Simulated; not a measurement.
# Fe: stress in a strained cell

Fe is deformed so: zz strain of -1 %. What stress and forces result, by LAPW, PAW and all-electron datasets made for the crystal?

Method: DFT LDA, scalar-relativistic.

**1. The structure to begin with**

The structure is orthorhombic, space group Fmmm (No. 69). Conventional cell: a = 2.997 Å, b = 3.883 Å, c = 3.930 Å, α = 90.00°, β = 90.00°, γ = 90.00°. Fe (site symmetry mmm) is surrounded by 12 Fe at 2.45 to 2.76 Å.

Structure file:

```xyz
1
Lattice="0.0000 1.9417 1.9651 1.4984 0.0000 1.9651 1.4984 1.9417 0.0000" Properties=species:S:1:pos:R:3 pbc="T T T"
Fe    0.0000    0.0000    0.0000
```

**2. The deformed structure**

Space group Fmmm before, Fmmm after.

**3. Full-potential LAPW**

Input file input.yaml:

```yaml
crystal:
  lattice:
    - [0.0, 1.9417396906, 1.9454541107]
    - [1.4984397099, 0.0, 1.9454541107]
    - [1.4984397099, 1.9417396906, 0.0]
  atoms:
    - { symbol: Fe, position: [0.0, 0.0, 0.0], spin: 3.0 }
magnetization:
  spin_polarized: true
kpoints:
  mp_grid: { grid: [16, 16, 16] }
  band_path:
    path:
      - [0.0, 0.0, 0.0]
      - [0.5, 0.0, 0.5]
      - [0.5, 0.2494320347, 0.7494320347]
      - [0.5, 0.7505679653, 0.2505679653]
      - [0.5, 0.5, 0.0]
      - [0.9207547378, 0.5, 0.4207547378]
      - [0.0792452622, 0.5, 0.5792452622]
      - [0.0, 0.5, 0.5]
      - [0.0795487341, 0.5795487341, 0.5]
    npoints: 5
scf:
  occupations: { method: fermi_dirac, width: 0.05 }
hamiltonian:
  xc: lda
  pseudopotentials: { kind: all_electron, lapw: { basis_error: 0.0005 } }
output:
  forces: true
  stress: true
  eigenvalues: true
```

Run with:

```sh
> dft run input.yaml --threads 1 --pin off --max-ram 3072MiB --backend cpu --events-out ev --progress --plain --runs-dir out
```

Log:

```text
LAPW: plane waves up to 9.451 Å⁻¹, error target 5.0e-4 eV per atom; small_component_spin mean_spin; Fe in spheres of 1.226 Å, 16 of its electrons in bands, Dirac shells []
Engine: dft
Pseudopotentials: kind: all_electron
Pseudopotential: Fe, LAPW, valence charge 16, Koelling and Harmon's equation, gaussian nucleus
Functional definition: SPW92
  exchange = slater_x
  correlation = pw_c
Crystal: 1 atoms, lattice volume = 11.321 Å³
Basis set: ecut = 340.32534276079843 eV, 157 PW (Γ), FFT grids on a1−a2, a2, a3, exchange–correlation at level 2
Bands: 14, of which v1, the nominal top of the filled ones, is band 8 counted from 1 (7 counted from 0)
Symmetry: 8 space group operations
Space group: Fmmm (ITA 69), of the structure as read, at distance tolerance 2.2e-5 Å
Magnetic group: BNS 69.521 (UNI 619), of the structure as read, at distance tolerance 2.2e-5 Å
k-points: 621 of 4096
Non-local potential: Fe, projectors of the file, none
Initial density: superposition of atomic densities (chi_scale 0.1, normalization cell)
Starting moments: Σ|m| = 3 μB on 1 of 1 site
Initial wavefunctions: plane waves of lowest kinetic energy (no species holds an atomic orbital)
Functional: x = slater, c = lda
iter 1 solved again at ethr=3.27e-5 eV; its pass at ethr=1.00e-1 eV (dr2=5.23e-3 eV) is discarded
SCF iter   1: F=—  HF=-34573.542006 eV  |F-HF|=—  |Δ(HF+E_count)|=         —  Δρ=3.69e-2 (↑3.69e-2 ↓3.49e-2)  dr2=5.33e-3  dr2_m=1.31e-1  M=2.237 μB ∫|m|=2.252 μB  β_m=0.30  ethr=3.27e-5  ⟨swp⟩=3.5  Hψ=134180  notcnv=0
Mixer restart at iter 1: flushing history
preconditioner: auto → none  [metal: Δε(μ)=0.001 eV  Ē_g=15.110 eV  σ=0.050 eV  W_gap=0.01  n_scr=0 (ndim 8)  ℏωp=31.2 eV  f_vac=0.000  D(μ)=1.14/eV (n_scr^D=14)]
SCF iter   2: F=—  HF=-34573.553663 eV  |F-HF|=—  |Δ(HF+E_count)|=   1.17e-2  Δρ=2.47e-2 (↑2.47e-2 ↓2.44e-2)  dr2=1.32e-3  dr2_m=6.17e-2  M=2.243 μB ∫|m|=2.265 μB  β_m=0.54  ethr=3.27e-5  ⟨swp⟩=2.1  Hψ=47617  notcnv=0
SCF iter   3: F=—  HF=-34573.598147 eV  |F-HF|=—  |Δ(HF+E_count)|=   4.45e-2  Δρ=1.11e-2 (↑1.11e-2 ↓9.06e-3)  dr2=2.51e-3  dr2_m=9.46e-3  M=2.135 μB ∫|m|=2.180 μB  β_m=0.47  ethr=8.28e-6  ⟨swp⟩=3.0  Hψ=55650  notcnv=0
iter 4 solved again at ethr=5.67e-8 eV; its pass at ethr=8.28e-6 eV (dr2=9.08e-6 eV) is discarded
SCF iter   4: F=—  HF=-34573.584760 eV  |F-HF|=—  |Δ(HF+E_count)|=   1.34e-2  Δρ=4.41e-4 (↑3.10e-4 ↓4.41e-4)  dr2=9.05e-6  dr2_m=1.18e-5  M=2.158 μB ∫|m|=2.213 μB  β_m=0.73  ethr=5.67e-8  ⟨swp⟩=2.7  Hψ=83410  notcnv=0
SCF iter   5: F=—  HF=-34573.585257 eV  |F-HF|=—  |Δ(HF+E_count)|=         —  Δρ=2.16e-4 (↑1.75e-4 ↓2.16e-4)  dr2=7.06e-7  dr2_m=3.72e-6  M=2.158 μB ∫|m|=2.214 μB  β_m=0.87  ethr=5.66e-8  ⟨swp⟩=2.5  Hψ=44754  notcnv=0
the basis was enlarged: its passes take 1.2 MiB over the memory plan, 2 of 2 planned eigensolver slots
SCF iter   6: F=—  HF=-34573.585294 eV  |F-HF|=—  |Δ(HF+E_count)|=   3.71e-5  Δρ=7.71e-5 (↑6.60e-5 ↓7.71e-5)  dr2=7.14e-8  dr2_m=5.04e-7  M=2.156 μB ∫|m|=2.214 μB  β_m=0.82  ethr=4.41e-9  ⟨swp⟩=3.0  Hψ=48691  notcnv=0
SCF iter   7: F=—  HF=-34573.585293 eV  |F-HF|=—  |Δ(HF+E_count)|=   1.22e-6  Δρ=4.27e-6 (↑4.27e-6 ↓2.63e-6)  dr2=1.70e-9  dr2_m=6.15e-10  M=2.156 μB ∫|m|=2.214 μB  β_m=0.90  ethr=4.46e-10  ⟨swp⟩=2.4  Hψ=44562  notcnv=0
SCF iter   8: F=-34573.585293 eV  HF=-34573.585293 eV  |F-HF|=4.81e-9  |Δ(HF+E_count)|=   4.06e-8  Δρ=1.77e-6 (↑1.77e-6 ↓5.97e-7)  dr2=1.89e-10  dr2_m=9.36e-11  M=2.156 μB ∫|m|=2.214 μB  ethr=1.06e-11  ⟨swp⟩=2.5  Hψ=44884  notcnv=0
SCF 1 converged in 8 iterations: F = -34573.585293 eV  dr2 = 1.89e-10
NSCF: frozen V_eff on 41 k-points
SCF converged after 8 iterations
Magnetization: 2.1563 μB (9.0781 up, 6.9219 down)
Absolute magnetization: 2.2137 μB (∫|ρ↑−ρ↓|)
Spin contamination: 0.0231 ħ² per cell (⟨S²⟩ above its minimum at these occupations)
Per-site moments (μB) at R_I (Å): [(2.183937277950788, 1.2263435908194147)]
Free energy (F): -34573.585293 eV
Harris-Foulkes:  -34573.585293 eV  (|F-HF|=4.81e-9)
Internal energy: -34573.575234 eV  (E = F + TS)
E sigma→0 (E₀):  -34573.580263 eV
Entropy (-TS):   -0.010058 eV (-10.058 meV/atom)
Fermi energy:    18.406615 eV
--- Per-component energies (eV) ---
  E_band       = -210.855635
  E_kinetic    = 35030.430604
  E_xc         = -1460.704781
  E_electrostatic = -68143.301058  (all electrons and nuclei)
  E_smearing   = -0.010058  (= −TS)
  E_closure    = 0.000000  (closes the sum)
  E_atoms      = -34563.488450  (free atoms, spherical and without spin; not in F)
  Σ components = -34573.585293   (vs F -34573.585293, Δ=0.00e0)
  Basis errors (estimates in eV, not in F): energy 1.3e-4 per atom: plane waves 1.1e-4 (5.9e-5 summed), levels above the bands 3.9e-185, relativity 3.5e-9, radial functions 1.4e-5, core shells 6.1e-9; eigenvalues (radial functions only) 2.1e-5; not estimated: angular momenta, meshes, grids; target (lapw.basis_error) 5.0e-4; muffin-tin radii Fe 1.226 Å
--- Forces (eV/Å), atoms counted from 1 ---
  atom   1  Fe     0.00000000     0.00000000    -0.00000000
  max |Σ_I F_I| component: 3.08e-33 eV/Å
--- Stress (GPa, compression-positive) ---
      -22.471025       0.000000       0.000000
        0.000000     -13.325221       0.000000
        0.000000       0.000000     -13.595482
  P = ⅓ Tr σ = -16.4639 GPa (-164.639 kbar)
--- Band table (eV; the first three rows and the last of 1242) ---
  k-point 0 ↑: bands = ["-68.8923", "-35.0730", "-35.0633", "-35.0619", "9.7302", "15.9284", "15.9446", "16.3811", "17.1444", "17.5872", "41.4953", "43.2033", "43.2445", "47.7742"]
  k-point 1 ↑: bands = ["-68.8892", "-35.0859", "-35.0679", "-35.0662", "9.8889", "15.9333", "15.9621", "16.4014", "17.1185", "17.5664", "41.0211", "42.5851", "43.1424", "47.1289"]
  k-point 2 ↑: bands = ["-68.8803", "-35.1327", "-35.0819", "-35.0674", "10.3525", "15.9160", "15.9446", "16.5482", "17.0603", "17.5233", "39.1130", "41.7311", "42.9337", "46.2057"]
  k-point 620 ↓: bands = ["-66.3431", "-33.1306", "-32.8547", "-32.6931", "14.6483", "16.1553", "19.5853", "20.0962", "20.2175", "20.9823", "27.6783", "35.5811", "37.1812", "41.4226"]
```

Wall time 1.7 min (1 thread of Arm Neoverse V1, shared host); peak memory 1 GiB.

Read from it: pressure -16.46 GPa; no gap; spin moments Fe 2.18 μB.

**4. Frozen-core PAW**

Input file input.yaml:

```yaml
crystal:
  lattice:
    - [0.0, 1.9417396906, 1.9454541107]
    - [1.4984397099, 0.0, 1.9454541107]
    - [1.4984397099, 1.9417396906, 0.0]
  atoms:
    - { symbol: Fe, position: [0.0, 0.0, 0.0], spin: 3.0 }
magnetization:
  spin_polarized: true
kpoints:
  mp_grid: { grid: [16, 16, 16] }
scf:
  occupations: { method: fermi_dirac, width: 0.05 }
hamiltonian:
  xc: lda
  pseudopotentials: { kind: paw }
output:
  forces: true
  stress: true
  eigenvalues: true
  efg: { contact_densities: true }
```

Run with:

```sh
> dft run input.yaml --threads 1 --pin off --max-ram 3072MiB --backend cpu --events-out ev --progress --plain --runs-dir out
```

Log:

```text
Engine: dft
Pseudopotentials: kind: paw
Pseudopotential: Fe, paw, valence charge 16, recommended cutoff 420 eV (normal)
Functional definition: SPW92
  exchange = slater_x
  correlation = pw_c
Crystal: 1 atoms, lattice volume = 11.321 Å³
Basis set: ecut = 420 eV, 217 PW (Γ)
Bands: 14, of which v1, the nominal top of the filled ones, is band 8 counted from 1 (7 counted from 0)
Symmetry: 8 space group operations
Space group: Fmmm (ITA 69), of the structure as read, at distance tolerance 2.2e-5 Å
Magnetic group: BNS 69.521 (UNI 619), of the structure as read, at distance tolerance 2.2e-5 Å
k-points: 621 of 4096
Non-local potential: Fe, projectors of the file, l = 0: 3, l = 1: 2, l = 2: 3, l = 3: 1
PAW form: soft (Blöchl's): semilocal exchange-correlation on the pseudo side does not see the compensation charge
PAW frozen core: Fe, regenerated for the run's functional, and the local potential with it (the file was generated under x = pbe(κ = 0.804, μ = 0.2195149727645171), c = pbe(β = 0.06672455060314922))
PAW one-centre angular grid: Fe, 590 points (default); XC on 64 Gauss nodes
Initial density: superposition of atomic densities (chi_scale 0.1, normalization cell)
Starting moments: Σ|m| = 3 μB on 1 of 1 site
Initial wavefunctions: pseudopotential atomic-orbital guess
Functional: x = slater, c = lda
SCF iter   1: F=—  HF=-4420.224265 eV  |F-HF|=—  |Δ(HF+E_count)|=         —  Δρ=1.67e-1 (↑1.67e-1 ↓5.27e-2)  dr2=2.06e0  dr2_m=8.63e-1  M=1.990 μB ∫|m|=2.003 μB  β_m=0.30  ethr=3.10e-3  ⟨swp⟩=4.8  Hψ=83366  notcnv=0
Mixer restart at iter 1: flushing history
preconditioner: auto → none  [metal: Δε(μ)=0.001 eV  Ē_g=14.426 eV  σ=0.050 eV  W_gap=0.01  n_scr=0 (ndim 8)  ℏωp=31.2 eV  f_vac=0.000  D(μ)=1.21/eV (n_scr^D=14)]
SCF iter   2: F=—  HF=-4419.225047 eV  |F-HF|=—  |Δ(HF+E_count)|=   9.99e-1  Δρ=3.84e-2 (↑2.25e-2 ↓3.84e-2)  dr2=5.91e-2  dr2_m=7.58e-2  M=2.232 μB ∫|m|=2.265 μB  β_m=0.30  ethr=3.10e-3  ⟨swp⟩=3.5  Hψ=44529  notcnv=0  defer=1145
SCF iter   3: F=—  HF=-4419.491245 eV  |F-HF|=—  |Δ(HF+E_count)|=   2.66e-1  Δρ=2.65e-2 (↑2.23e-2 ↓2.65e-2)  dr2=2.20e-3  dr2_m=6.03e-2  M=2.187 μB ∫|m|=2.225 μB  β_m=0.54  ethr=3.69e-4  ⟨swp⟩=3.3  Hψ=37282  notcnv=0  defer=1176
SCF iter   4: F=—  HF=-4419.783636 eV  |F-HF|=—  |Δ(HF+E_count)|=   2.92e-1  Δρ=1.16e-2 (↑6.41e-3 ↓1.16e-2)  dr2=8.38e-3  dr2_m=6.19e-3  M=2.182 μB ∫|m|=2.233 μB  β_m=0.70  ethr=1.37e-5  ⟨swp⟩=2.5  Hψ=35039  notcnv=0  defer=1179
SCF iter   5: F=—  HF=-4419.863787 eV  |F-HF|=—  |Δ(HF+E_count)|=   8.02e-2  Δρ=2.70e-3 (↑1.67e-3 ↓2.70e-3)  dr2=9.24e-4  dr2_m=2.20e-4  M=2.167 μB ∫|m|=2.224 μB  β_m=0.83  ethr=1.37e-5  ⟨swp⟩=2.3  Hψ=36899  notcnv=0  defer=1189
SCF iter   6: F=—  HF=-4419.868883 eV  |F-HF|=—  |Δ(HF+E_count)|=   5.10e-3  Δρ=5.19e-4 (↑2.57e-4 ↓5.19e-4)  dr2=1.02e-5  dr2_m=1.39e-5  M=2.160 μB ∫|m|=2.218 μB  β_m=0.75  ethr=5.78e-6  ⟨swp⟩=2.3  Hψ=34602  notcnv=0  defer=1200
SCF iter   7: F=—  HF=-4419.868946 eV  |F-HF|=—  |Δ(HF+E_count)|=   6.29e-5  Δρ=3.36e-4 (↑3.36e-4 ↓8.88e-5)  dr2=5.29e-6  dr2_m=4.30e-6  M=2.159 μB ∫|m|=2.217 μB  β_m=0.87  ethr=6.35e-8  ⟨swp⟩=2.0  Hψ=27838  notcnv=0  defer=1202
SCF iter   8: F=—  HF=-4419.868946 eV  |F-HF|=—  |Δ(HF+E_count)|=   1.76e-8  Δρ=3.11e-5 (↑2.72e-5 ↓3.11e-5)  dr2=2.56e-7  dr2_m=1.07e-8  M=2.159 μB ∫|m|=2.217 μB  β_m=0.83  ethr=3.30e-8  ⟨swp⟩=1.7  Hψ=19755  notcnv=0  defer=1200
SCF iter   9: F=—  HF=-4419.868946 eV  |F-HF|=—  |Δ(HF+E_count)|=   2.72e-9  Δρ=1.24e-5 (↑1.24e-5 ↓3.62e-6)  dr2=1.03e-8  dr2_m=5.04e-9  M=2.159 μB ∫|m|=2.217 μB  β_m=0.92  ethr=1.60e-9  ⟨swp⟩=2.3  Hψ=23740  notcnv=0  defer=1200
SCF iter  10: F=-4419.868946 eV  HF=-4419.868946 eV  |F-HF|=3.99e-9  |Δ(HF+E_count)|=   9.20e-9  Δρ=5.62e-6 (↑5.62e-6 ↓2.60e-6)  dr2=4.67e-9  dr2_m=3.58e-10  M=2.159 μB ∫|m|=2.217 μB  ethr=6.46e-11  ⟨swp⟩=5.0  Hψ=62325  notcnv=0
SCF 1 converged in 10 iterations: F = -4419.868946 eV  dr2 = 4.67e-9
SCF converged after 10 iterations
Magnetization: 2.1593 μB (9.0796 up, 6.9204 down)
Absolute magnetization: 2.2173 μB (∫|ρ↑−ρ↓|, with the PAW one-centre terms)
Spin contamination: 0.0232 ħ² per cell (⟨S²⟩ above its minimum at these occupations)
Per-site moments (μB) at R_I (Å): [(2.1691140462912917, 1.011733477502028)]
Free energy (F): -4419.868946 eV
Harris-Foulkes:  -4419.868946 eV  (|F-HF|=3.99e-9)
Internal energy: -4419.858920 eV  (E = F + TS)
E sigma→0 (E₀):  -4419.863933 eV
Entropy (-TS):   -0.010026 eV (-10.026 meV/atom)
Fermi energy:    18.281784 eV
--- Per-component energies (eV) ---
  E_band       = -212.906960
  E_kinetic    = 351.100924
  E_local      = -2064.165675  (includes V_loc(G=0)·N_el)
  E_nonlocal   = 222.394839
  E_hartree    = 863.900969
  E_xc         = -117.174479
  E_vxc        = -151.648959  (∫ρ·V_xc dr)
  E_paw        = -1305.493449  (= ΣΔE_a)
  E_vpaw       = -298.386909  (= ΣTr[D̂ρ^β])
  E_aug_tail   = 0.000933  (compensation charges beyond the density's cutoff)
  E_ewald      = -2370.824518
  E_core_change = 0.401536  (= ΣΔE_core)
  E_smearing   = -0.010026  (= −TS)
  E_closure    = 0.000000  (closes the sum)
  Σ components = -4419.868946   (vs F -4419.868946, Δ=0.00e0)
--- Forces (eV/Å), atoms counted from 1 ---
  atom   1  Fe     0.00000000     0.00000000     0.00000000
  max |Σ_I F_I| component: 0.00e0 eV/Å
--- Stress (GPa, compression-positive) ---
      -22.329478       0.000000       0.000000
        0.000000     -13.201142       0.000000
        0.000000       0.000000     -13.473580
  P = ⅓ Tr σ = -16.3347 GPa (-163.347 kbar)
--- PAW observables at the nuclei: V_zz in 10²¹ V/m², potentials from the cell's mean, atoms counted from 1 ---
  atom   1  Fe V_zz =    +0.899810   η = 0.0410   by run symmetry: allowed
            electrostatic potential = -3212.680613 V   contact ρ = 100005.571459 e/Å³   contact ρ_s (e/Å³): all electrons -3.536771, valence +2.014501
--- Band table (eV; the first three rows and the last of 1242) ---
  k-point 0 ↑: bands = ["-69.0335", "-35.2082", "-35.1976", "-35.1963", "9.5937", "15.7988", "15.8152", "16.2528", "17.0212", "17.4649", "41.3813", "43.0875", "43.1289", "47.5939"]
  k-point 1 ↑: bands = ["-69.0304", "-35.2209", "-35.2023", "-35.2008", "9.7528", "15.8040", "15.8328", "16.2731", "16.9954", "17.4442", "40.9039", "42.4651", "43.0245", "46.9978"]
  k-point 2 ↑: bands = ["-69.0215", "-35.2676", "-35.2162", "-35.2022", "10.2177", "15.7872", "15.8157", "16.4202", "16.9371", "17.4011", "38.9924", "41.6072", "42.8108", "46.0800"]
  k-point 620 ↓: bands = ["-66.4780", "-33.2550", "-32.9797", "-32.8177", "14.5254", "16.0356", "19.4623", "19.9720", "20.0937", "20.8680", "27.5534", "35.4805", "37.0933", "41.2817"]
```

Run time: 21 s. Hardware: 1 thread of Arm Neoverse V1, shared host; peak memory 0.47 GiB.

This run gives: pressure -16.33 GPa; no gap; spin moments Fe 2.17 μB; Vzz Fe 0.90 (η = 0.04) (10²¹ V/m²).

(Part 1 of 2 ends here.)
